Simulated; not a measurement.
# CrCl3: a trial structure relaxed, part 3 of 4

Where does CrCl3 go from the start given, structure listed in a database for this formula (P-1, No. 2)?

DFT PBE, scalar-relativistic, plane waves, PAW. The steps go on from the part before.

## 4. Relaxation repeated

input.yaml

```yaml
crystal:
  lattice:
    - [6.0621082619, -0.0021415433, 0.00354233]
    - [-3.0288342523, 5.251231756, 0.0004916695]
    - [-0.9585074996, -1.6478608581, 6.6821967461]
  atoms:
    - { symbol: Cr, position: [0.1666651793, 0.8333361986, 0.9999993486], spin: 2.93 }
    - { symbol: Cr, position: [0.8333348207, 0.1666638014, 6.514e-07], spin: 2.93 }
    - { symbol: Cl, position: [0.077250291, 0.4374237135, 0.8003305977] }
    - { symbol: Cl, position: [0.5627085682, 0.9226170425, 0.1996716622] }
    - { symbol: Cl, position: [0.7974207289, 0.7975523272, 0.8002162525] }
    - { symbol: Cl, position: [0.2025792711, 0.2024476728, 0.1997837475] }
    - { symbol: Cl, position: [0.4372914318, 0.0773829575, 0.8003283378] }
    - { symbol: Cl, position: [0.922749709, 0.5625762865, 0.1996694023] }
basis:
  ecutwfc: 420
kpoints:
  mp_grid: { grid: [6, 6, 4] }
hamiltonian:
  xc: pbe
scf:
  occupations: { method: gaussian, width: 0.02 }
output:
  forces: true
  stress: true
  eigenvalues: true
  populations: true
magnetization:
  spin_polarized: true
relax:
  adjacent_minimum: "off"
  f_tol: 0.01
  max_steps: 80
  cell: { stress_tol: 0.05 }
```

Started as:

```
dft run input.yaml --threads 4 --pin off --max-ram 10240MiB --backend cpu --events-out ev --progress --plain --runs-dir out
```

The program printed:

```text
Warning: RAYON_NUM_THREADS=4 ignored (pool sized by the plan → 4); use --threads N
Engine: dft, x86_64-unknown-linux-gnu
Pseudopotentials: kind: paw
Pseudopotential: Cr, paw, valence charge 14, recommended cutoff 420 eV (normal), Cr.paw
Pseudopotential: Cl, paw, valence charge 7, recommended cutoff 420 eV (normal), Cl.paw
Functional definition: PBE
  parameter kappa = 0.804
  parameter beta = 0.06672455060314922
  exchange = pbe_x(kappa = kappa, mu = beta*pi^2/3)
  correlation = pbe_c(beta = beta)
Crystal: 8 atoms, lattice volume = 212.715 Å³
Basis set: ecut = 420 eV, 4169 PW (Γ), exchange–correlation on 90×90×96 points (8 copies of the dense FFT grid, shifted against one another)
Bands: 46, of which v1, the nominal top of the filled ones, is band 35 counted from 1 (34 counted from 0)
Symmetry: 2 space group operations
Space group: P-1 (ITA 2), of the structure as read, at distance tolerance 6.0e-5 Å
Magnetic group: BNS 2.4 (UNI 4), of the structure as read, at distance tolerance 6.0e-5 Å
k-points: 76 of 144
Non-local potential: Cr, projectors of the file, l = 0: 3, l = 1: 2, l = 2: 3, l = 3: 1
Non-local potential: Cl, projectors of the file, l = 0: 2, l = 1: 2, l = 2: 2
PAW form: soft (Blöchl's): semilocal exchange-correlation on the pseudo side does not see the compensation charge
PAW one-centre angular grid: Cr, 590 points (default); XC on 64 Gauss nodes
PAW one-centre angular grid: Cl, 110 points (default); XC on 64 Gauss nodes
Initial density: superposition of atomic densities (chi_scale 0.1, normalization cell, long waves kept (reshape's long-wave potential 0.26 eV rms))
Starting moments: Σ|m| = 5.86 μB on 2 of 8 sites
Initial wavefunctions: pseudopotential atomic-orbital guess
Functional: x = pbe(κ = 0.804, μ = 0.2195149727645171), c = pbe(β = 0.06672455060314922)
SCF iter   1: F=—  HF=-13244.973767 eV  |F-HF|=—  |Δ(HF+E_count)|=         —  Δρ=5.35e-2 (↑5.35e-2 ↓2.42e-2)  dr2=2.12e1  dr2_m=9.22e-1  M=6.000 μB ∫|m|=6.490 μB  β_m=0.30  ethr=3.10e-3  ⟨swp⟩=9.3  Hψ=30919  notcnv=0
Mixer restart at iter 1: flushing history
preconditioner: auto → Resta (q_TF=auto, 2.267 Å⁻¹)  ε∞=5.3  [insulator: Δε(μ)=0.924 eV  Ē_g=9.007 eV  σ=0.020 eV  W_gap=1.00  n_scr=42 (ndim 8)  ℏωp=18.7 eV  f_vac=0.195  D(μ)=0.00/eV (n_scr^D=0)  ε∞_Penn≈5.3]
spin=Collinear: Resta preconditioning applied to the charge; magnetization (m = ρ↑ − ρ↓) channel mixes plain (no charge-response kernel on spin).
SCF iter   2: F=—  HF=-13241.963218 eV  |F-HF|=—  |Δ(HF+E_count)|=    3.01e0  Δρ=2.07e-2 (↑2.07e-2 ↓1.42e-2)  dr2=3.17e0  dr2_m=3.34e-1  M=6.000 μB ∫|m|=6.430 μB  β_m=0.36  ethr=3.10e-3  ⟨swp⟩=3.0  Hψ=15659  notcnv=0  defer=608
SCF iter   3: F=—  HF=-13241.402904 eV  |F-HF|=—  |Δ(HF+E_count)|=   5.60e-1  Δρ=1.11e-2 (↑1.11e-2 ↓1.00e-2)  dr2=6.86e-1  dr2_m=1.21e-1  M=6.000 μB ∫|m|=6.469 μB  β_m=0.57  ethr=3.10e-3  ⟨swp⟩=2.8  Hψ=11221  notcnv=0  defer=608
SCF iter   4: F=—  HF=-13241.609276 eV  |F-HF|=—  |Δ(HF+E_count)|=   2.06e-1  Δρ=4.35e-3 (↑2.84e-3 ↓4.35e-3)  dr2=1.25e-1  dr2_m=4.42e-3  M=6.000 μB ∫|m|=6.528 μB  β_m=0.74  ethr=9.80e-4  ⟨swp⟩=2.0  Hψ=11684  notcnv=0  defer=608
SCF iter   5: F=—  HF=-13241.644353 eV  |F-HF|=—  |Δ(HF+E_count)|=         —  Δρ=1.24e-3 (↑1.24e-3 ↓5.75e-4)  dr2=4.16e-3  dr2_m=9.67e-4  M=6.000 μB ∫|m|=6.569 μB  β_m=0.74  ethr=1.79e-4  ⟨swp⟩=2.8  Hψ=11438  notcnv=0  defer=608
Mixer restart at iter 5: flushing history
SCF iter   6: F=—  HF=-13241.646882 eV  |F-HF|=—  |Δ(HF+E_count)|=   2.53e-3  Δρ=2.91e-4 (↑2.20e-4 ↓2.91e-4)  dr2=1.25e-3  dr2_m=2.12e-5  M=6.000 μB ∫|m|=6.569 μB  β_m=0.82  ethr=5.94e-6  ⟨swp⟩=2.0  Hψ=14176  notcnv=0  defer=608
SCF iter   7: F=—  HF=-13241.647535 eV  |F-HF|=—  |Δ(HF+E_count)|=   6.53e-4  Δρ=4.66e-4 (↑4.66e-4 ↓1.79e-4)  dr2=1.19e-3  dr2_m=4.92e-5  M=6.000 μB ∫|m|=6.575 μB  β_m=0.77  ethr=1.78e-6  ⟨swp⟩=2.0  Hψ=13196  notcnv=0  defer=608
SCF iter   8: F=—  HF=-13241.647578 eV  |F-HF|=—  |Δ(HF+E_count)|=   4.34e-5  Δρ=1.97e-4 (↑1.97e-4 ↓6.44e-5)  dr2=1.38e-4  dr2_m=1.22e-5  M=6.000 μB ∫|m|=6.573 μB  β_m=0.87  ethr=1.70e-6  ⟨swp⟩=2.0  Hψ=13072  notcnv=0  defer=608
SCF iter   9: F=—  HF=-13241.647628 eV  |F-HF|=—  |Δ(HF+E_count)|=   4.98e-5  Δρ=9.38e-5 (↑9.38e-5 ↓3.82e-5)  dr2=3.93e-5  dr2_m=1.67e-6  M=6.000 μB ∫|m|=6.573 μB  β_m=0.93  ethr=1.97e-7  ⟨swp⟩=2.5  Hψ=10790  notcnv=0  defer=608
SCF iter  10: F=—  HF=-13241.647586 eV  |F-HF|=—  |Δ(HF+E_count)|=   4.18e-5  Δρ=8.75e-6 (↑8.75e-6 ↓4.73e-6)  dr2=5.53e-7  dr2_m=1.58e-8  M=6.000 μB ∫|m|=6.573 μB  β_m=0.97  ethr=5.61e-8  ⟨swp⟩=2.3  Hψ=11161  notcnv=0  defer=608
SCF iter  11: F=—  HF=-13241.647587 eV  |F-HF|=—  |Δ(HF+E_count)|=   3.47e-7  Δρ=2.11e-6 (↑2.07e-6 ↓2.11e-6)  dr2=6.72e-8  dr2_m=9.56e-11  M=6.000 μB ∫|m|=6.573 μB  β_m=0.98  ethr=7.90e-10  ⟨swp⟩=2.0  Hψ=11013  notcnv=0  defer=608
SCF iter  12: F=-13241.647587 eV  HF=-13241.647587 eV  |F-HF|=1.46e-9  |Δ(HF+E_count)|=   5.71e-8  Δρ=4.46e-7 (↑4.46e-7 ↓4.33e-7)  dr2=3.42e-9  dr2_m=9.41e-12  M=6.000 μB ∫|m|=6.573 μB  ethr=9.60e-11  ⟨swp⟩=12.3  Hψ=29625  notcnv=0
SCF 1 converged in 12 iterations: F = -13241.647587 eV  dr2 = 3.42e-9
relax step   1: F+E_penalty+E_count = -13241.64758680 eV  Δ(F+E_penalty+E_count) = +0.000e0 eV  max|allowed force component| = 1.636e-3 eV/Å  Δτ_max = 0.0000 Å  P = +0.009 GPa  Ω = 212.715 Å³  (12 SCF iters, dr2 threshold 1.00e-7 eV, accepted)
Initial density: handed on by an earlier stage of this run
Starting moments: Σ|m| = 5.86 μB on 2 of 8 sites; this step starts from the density that it was given
Initial wavefunctions: pseudopotential atomic-orbital guess (no wavefunctions were taken with the density)
iter 1 solved again at ethr=5.12e-7 eV; its pass at ethr=3.10e-3 eV (dr2=3.58e-4 eV) is discarded
SCF iter   1: F=—  HF=-13241.647524 eV  |F-HF|=—  |Δ(HF+E_count)|=         —  Δρ=6.80e-7 (↑6.80e-7 ↓5.57e-7)  dr2=3.89e-9  dr2_m=6.69e-11  M=6.000 μB ∫|m|=6.573 μB  β_m=0.65  ethr=5.12e-7  ⟨swp⟩=3.2  Hψ=49856  notcnv=0
eigensolver tolerance schedule: the retry pair's looser diagonalisation over-reported the residual by 92129.83 of it (diagonalisation noise at an unbounded share of the residual, at the tolerance the schedule requests for it); recorded, not acted on — ethr = c·dr2/N_el stays at c = 1.0e-1
preconditioner: auto → Resta (q_TF=auto, 2.267 Å⁻¹)  ε∞=4.8  [insulator: Δε(μ)=1.681 eV  Ē_g=9.625 eV  σ=0.020 eV  W_gap=1.00  n_scr=42 (ndim 8)  ℏωp=18.7 eV  f_vac=0.222  D(μ)=0.00/eV (n_scr^D=0)  ε∞_Penn≈4.8]
spin=Collinear: Resta preconditioning applied to the charge; magnetization (m = ρ↑ − ρ↓) channel mixes plain (no charge-response kernel on spin).
SCF iter   2: F=—  HF=-13241.647587 eV  |F-HF|=—  |Δ(HF+E_count)|=   6.25e-5  Δρ=7.16e-7 (↑7.16e-7 ↓3.79e-7)  dr2=2.96e-9  dr2_m=8.87e-11  M=6.000 μB ∫|m|=6.573 μB  β_m=0.43  ethr=5.56e-12  ⟨swp⟩=4.0  Hψ=18761  notcnv=0
SCF iter   3: F=—  HF=-13241.647587 eV  |F-HF|=—  |Δ(HF+E_count)|=  9.46e-11  Δρ=2.82e-7 (↑2.82e-7 ↓2.33e-7)  dr2=1.15e-9  dr2_m=8.36e-12  M=6.000 μB ∫|m|=6.573 μB  β_m=0.72  ethr=4.22e-12  ⟨swp⟩=1.6  Hψ=8030  notcnv=0
SCF iter   4: F=—  HF=-13241.647587 eV  |F-HF|=—  |Δ(HF+E_count)|=  7.79e-10  Δρ=2.37e-7 (↑2.37e-7 ↓1.39e-7)  dr2=3.30e-10  dr2_m=8.32e-12  M=6.000 μB ∫|m|=6.573 μB  β_m=0.75  ethr=1.65e-12  ⟨swp⟩=2.0  Hψ=10682  notcnv=0
SCF iter   5: F=—  HF=-13241.647587 eV  |F-HF|=—  |Δ(HF+E_count)|=  6.91e-11  Δρ=1.47e-7 (↑1.47e-7 ↓8.73e-8)  dr2=1.11e-10  dr2_m=3.11e-12  M=6.000 μB ∫|m|=6.573 μB  β_m=0.87  ethr=1.00e-12  ⟨swp⟩=1.2  Hψ=7195  notcnv=0
SCF iter   6: F=—  HF=-13241.647587 eV  |F-HF|=—  |Δ(HF+E_count)|=    0.00e0  Δρ=1.79e-8 (↑1.79e-8 ↓1.43e-8)  dr2=1.42e-12  dr2_m=1.91e-13  M=6.000 μB ∫|m|=6.573 μB  β_m=0.92  ethr=1.00e-12  ⟨swp⟩=1.5  Hψ=7404  notcnv=0
SCF iter   7: F=-13241.647587 eV  HF=-13241.647587 eV  |F-HF|=5.46e-12  |Δ(HF+E_count)|=    0.00e0  Δρ=2.06e-8 (↑2.06e-8 ↓1.34e-8)  dr2=3.77e-12  dr2_m=4.45e-14  M=6.000 μB ∫|m|=6.573 μB  ethr=1.00e-12  ⟨swp⟩=2.3  Hψ=17973  notcnv=0
SCF 2 converged in 7 iterations: F = -13241.647587 eV  dr2 = 3.77e-12
relax step   2: F+E_penalty+E_count = -13241.64758680 eV  Δ(F+E_penalty+E_count) = -9.841e-10 eV  max|allowed force component| = 1.633e-3 eV/Å  Δτ_max = 0.0000 Å  P = +0.009 GPa  Ω = 212.715 Å³  stress off target by 2.65e-2 GPa  SCF on the basis re-selected at this cell (its energy is not comparable with the rows above)  (7 SCF iters)
basis re-selected at this cell: Δ(F+E_penalty+E_count) = -9.841e-10 eV, ΔP = -0.000 GPa vs the last step (what re-selecting the basis moved, of the pressure what is left beyond the Pulay correction that the steps carried, after the strain that the cell walked since its last selection, with what the two solves' SCF thresholds leave and, on support functions, any second-order correction that the steps lacked; it is no measure of the basis error at this ecutwfc). This SCF's stress stands 2.65e-2 GPa from its target on what of the cell is left free (relax.cell.stress_tol is 5.00e-2 GPa) and its largest allowed force component is 1.63e-3 eV/Å (relax.f_tol is 1.00e-2 eV/Å): within both
SCF converged after 7 iterations
Magnetization: 6.0000 μB (38.0000 up, 32.0000 down)
Absolute magnetization: 6.5690 μB (∫|ρ↑−ρ↓|, with the PAW one-centre terms)
Spin contamination: 0.0779 ħ² per cell (⟨S²⟩ above its minimum at these occupations)
Per-site moments (μB) at R_I (Å): [(2.6636606866546266, 0.9729495300705882), (2.6636606866546257, 0.9729495300705882), (-0.010728523587159762, 0.9729495300705882), (-0.010726786038425458, 0.9729512094271772), (-0.010725197338770358, 0.9729930907370262), (-0.010725197338770674, 0.9729930907370262), (-0.010726786038425248, 0.9729512094271772), (-0.010728523587159871, 0.9729495300705882)]
Free energy (F): -13241.647587 eV
Harris-Foulkes:  -13241.647587 eV  (|F-HF|=5.46e-12)
Internal energy: -13241.647587 eV  (E = F + TS)
E sigma→0 (E₀):  -13241.647587 eV
Fermi energy:    3.282888 eV
--- Per-component energies (eV) ---
  E_band       = -908.038538
  E_kinetic    = 1642.941599
  E_local      = -8184.683949  (includes V_loc(G=0)·N_el)
  E_nonlocal   = 333.078615
  E_hartree    = 3421.534611
  E_xc         = -917.071985
  E_vxc        = -1081.550685  (∫ρ·V_xc dr)
  E_paw        = -6347.801439  (= ΣΔE_a)
  E_vpaw       = -460.894832  (= ΣTr[D̂ρ^β])
  E_aug_tail   = 0.001309  (compensation charges beyond the density's cutoff)
  E_ewald      = -3189.646348
  E_smearing   = -0.000000  (= −TS)
  E_closure    = -0.000000  (closes the sum)
  Σ components = -13241.647587   (vs F -13241.647587, Δ=0.00e0)
--- Forces (eV/Å), atoms counted from 1 ---
  atom   1  Cr    -0.00003676    -0.00001795     0.00004006
  atom   2  Cr     0.00003676     0.00001795    -0.00004006
  atom   3  Cl     0.00066937     0.00020704    -0.00102708
  atom   4  Cl     0.00013012    -0.00064313     0.00096249
  atom   5  Cl    -0.00046909    -0.00074273    -0.00163342
  atom   6  Cl     0.00046909     0.00074273     0.00163342
  atom   7  Cl    -0.00013012     0.00064313    -0.00096249
  atom   8  Cl    -0.00066937    -0.00020704     0.00102708
  max |Σ_I F_I| component: 0.00e0 eV/Å
--- Stress (GPa, compression-positive) ---
        0.000493       0.000525       0.000597
        0.000525       0.000902       0.000975
        0.000597       0.000975       0.026471
  P = ⅓ Tr σ = 0.0093 GPa (0.093 kbar)
--- Band table (eV; the first three rows and the last of 152) ---
  k-point 0 ↑: bands = ["-70.1874", "-70.1860", "-41.5293", "-41.5293", "-41.5274", "-41.5238", "-41.5161", "-41.5161", "-12.8926", "-12.0341", "-11.9131", "-11.9115", "-11.7915", "-11.7910", "-2.6233", "-2.2688", "-1.6939", "-1.6840", "-1.6592", "-1.6306", "-1.2587", "-1.1996", "-1.1856", "-0.5031", "-0.4422", "-0.4284", "0.3502", "0.7176", "0.7288", "0.8420", "1.0425", "1.0441", "1.6031", "1.9347", "1.9528", "2.0083", "2.1979", "2.2100", "4.2159", "4.2332", "4.4634", "4.4750", "8.0000", "9.6958", "10.0302", "11.2285"]
  k-point 1 ↑: bands = ["-70.1874", "-70.1860", "-41.5293", "-41.5293", "-41.5274", "-41.5238", "-41.5161", "-41.5161", "-12.8824", "-12.0487", "-11.9123", "-11.9118", "-11.7918", "-11.7912", "-2.6224", "-2.1702", "-1.6925", "-1.6920", "-1.6440", "-1.6418", "-1.2545", "-1.1957", "-1.1947", "-0.5201", "-0.4328", "-0.4166", "0.3307", "0.6248", "0.7273", "0.7348", "1.0392", "1.0393", "1.6031", "1.9437", "1.9439", "2.0563", "2.2025", "2.2027", "4.2266", "4.2271", "4.4737", "4.4742", "8.4630", "9.7006", "10.0341", "11.1921"]
  k-point 2 ↑: bands = ["-70.1874", "-70.1860", "-41.5293", "-41.5293", "-41.5274", "-41.5238", "-41.5161", "-41.5161", "-12.8718", "-12.0636", "-11.9121", "-11.9116", "-11.7926", "-11.7908", "-2.6210", "-2.0596", "-1.6989", "-1.6869", "-1.6606", "-1.6301", "-1.2624", "-1.1923", "-1.1847", "-0.4992", "-0.4421", "-0.4331", "0.2770", "0.4642", "0.7275", "0.7377", "1.0344", "1.0368", "1.6031", "1.9356", "1.9536", "2.0916", "2.1945", "2.2064", "4.2222", "4.2368", "4.4720", "4.4841", "9.3974", "9.4785", "10.0865", "10.3787"]
  k-point 75 ↓: bands = ["-67.2060", "-67.2054", "-38.6050", "-38.5995", "-38.5983", "-38.5965", "-38.5918", "-38.5864", "-12.5120", "-12.2716", "-11.9684", "-11.9270", "-11.8854", "-11.8387", "-2.2913", "-1.7270", "-1.6114", "-1.4541", "-1.2944", "-1.1199", "-1.0105", "-0.5661", "-0.5448", "-0.4556", "-0.0741", "0.1229", "0.1758", "0.5301", "0.5627", "0.7780", "0.9860", "1.1286", "4.5692", "4.5737", "4.7978", "4.9513", "5.1173", "5.1328", "5.4264", "5.6264", "5.6351", "5.6366", "10.1468", "10.2530", "10.5012", "10.8640"]
--- Relaxed structure (1 steps of the walk, 1 accepted, 1 SCFs on fresh bases) ---
  F+E_penalty+E_count = -13241.64758680 eV   max|allowed force component| = 1.633e-3 eV/Å   (the final SCF, on the basis selected at the relaxed cell)
  cell:  # Å, volume = 212.7150 Å³
    - [6.0621082619, -0.0021415433, 0.00354233]
    - [-3.0288342523, 5.251231756, 0.0004916695]
    - [-0.9585074996, -1.6478608581, 6.6821967461]
  atoms:
    - { symbol: Cr, position: [0.16666517930000008, 0.8333361985999999, 0.9999993486] }
    - { symbol: Cr, position: [0.8333348206999998, 0.16666380139999998, 6.514000000000324e-7] }
    - { symbol: Cl, position: [0.077250291, 0.4374237135, 0.8003305977] }
    - { symbol: Cl, position: [0.5627085682000001, 0.9226170424999998, 0.19967166219999996] }
    - { symbol: Cl, position: [0.7974207289, 0.7975523271999999, 0.8002162524999998] }
    - { symbol: Cl, position: [0.2025792711, 0.20244767279999998, 0.1997837475] }
    - { symbol: Cl, position: [0.43729143179999985, 0.07738295749999996, 0.8003283377999999] }
    - { symbol: Cl, position: [0.9227497089999999, 0.5625762864999999, 0.1996694023] }
--- Löwdin populations: 8 sites ---
  site symbol       q [e]    m [muB]
     0     Cr     13.0356     2.9366
     1     Cr     13.0356     2.9366
     2     Cl      7.2584     0.0025
     3     Cl      7.2584     0.0025
     4     Cl      7.2585     0.0025
     5     Cl      7.2585     0.0025
     6     Cl      7.2584     0.0025
     7     Cl      7.2584     0.0025
  spilling = 0.005403 (of n_electrons = 70.000000)
```

It took 1.8 min on 4 threads of AMD EPYC 7R43 (Zen 3), shared host; peak memory 1.3 GiB.

The steps of the relaxation:

| step | energy from step 1 (eV/cell) | largest force component (eV/Å) | pressure (GPa) | volume (Å³) |
| --- | --- | --- | --- | --- |
| 1 | 0.0000 | 0.0016 | 0.01 | 212.72 |
| 2 | 0.0000 | 0.0016 | 0.01 | 212.72 |

Step 1 is the start. Step 2 repeats the geometry before it on a plane-wave basis chosen anew for that cell, so its energy need not be comparable with the rows above.

Lengths and angles in the start's conventional setting:

|  | before | after | change |
| --- | --- | --- | --- |
| a (Å) | 6.062 | 6.062 | 0.0 % |
| b (Å) | 10.500 | 10.500 | 0.0 % |
| c (Å) | 6.949 | 6.949 | 0.0 % |
| volume (Å³/atom) | 26.59 | 26.59 | 0.0 % |
| shortest distance (Å) | 2.359 | 2.359 | 0.0 % |
| space group (0.01 Å) | C2/m | C2/m | same |

Per atom:

```
atom  moment in the atom's sphere (μB)  Löwdin electrons
 Cr1                              2.66             13.04
 Cr2                              2.66             13.04
 Cl3                             -0.01              7.26
 Cl4                             -0.01              7.26
 Cl5                             -0.01              7.26
 Cl6                             -0.01              7.26
 Cl7                             -0.01              7.26
 Cl8                             -0.01              7.26
```

The Löwdin counts miss 0.38 of the 70 electrons, which the atomic orbitals do not span, so they are no charges.

(Part 3 of 4 ends here.)
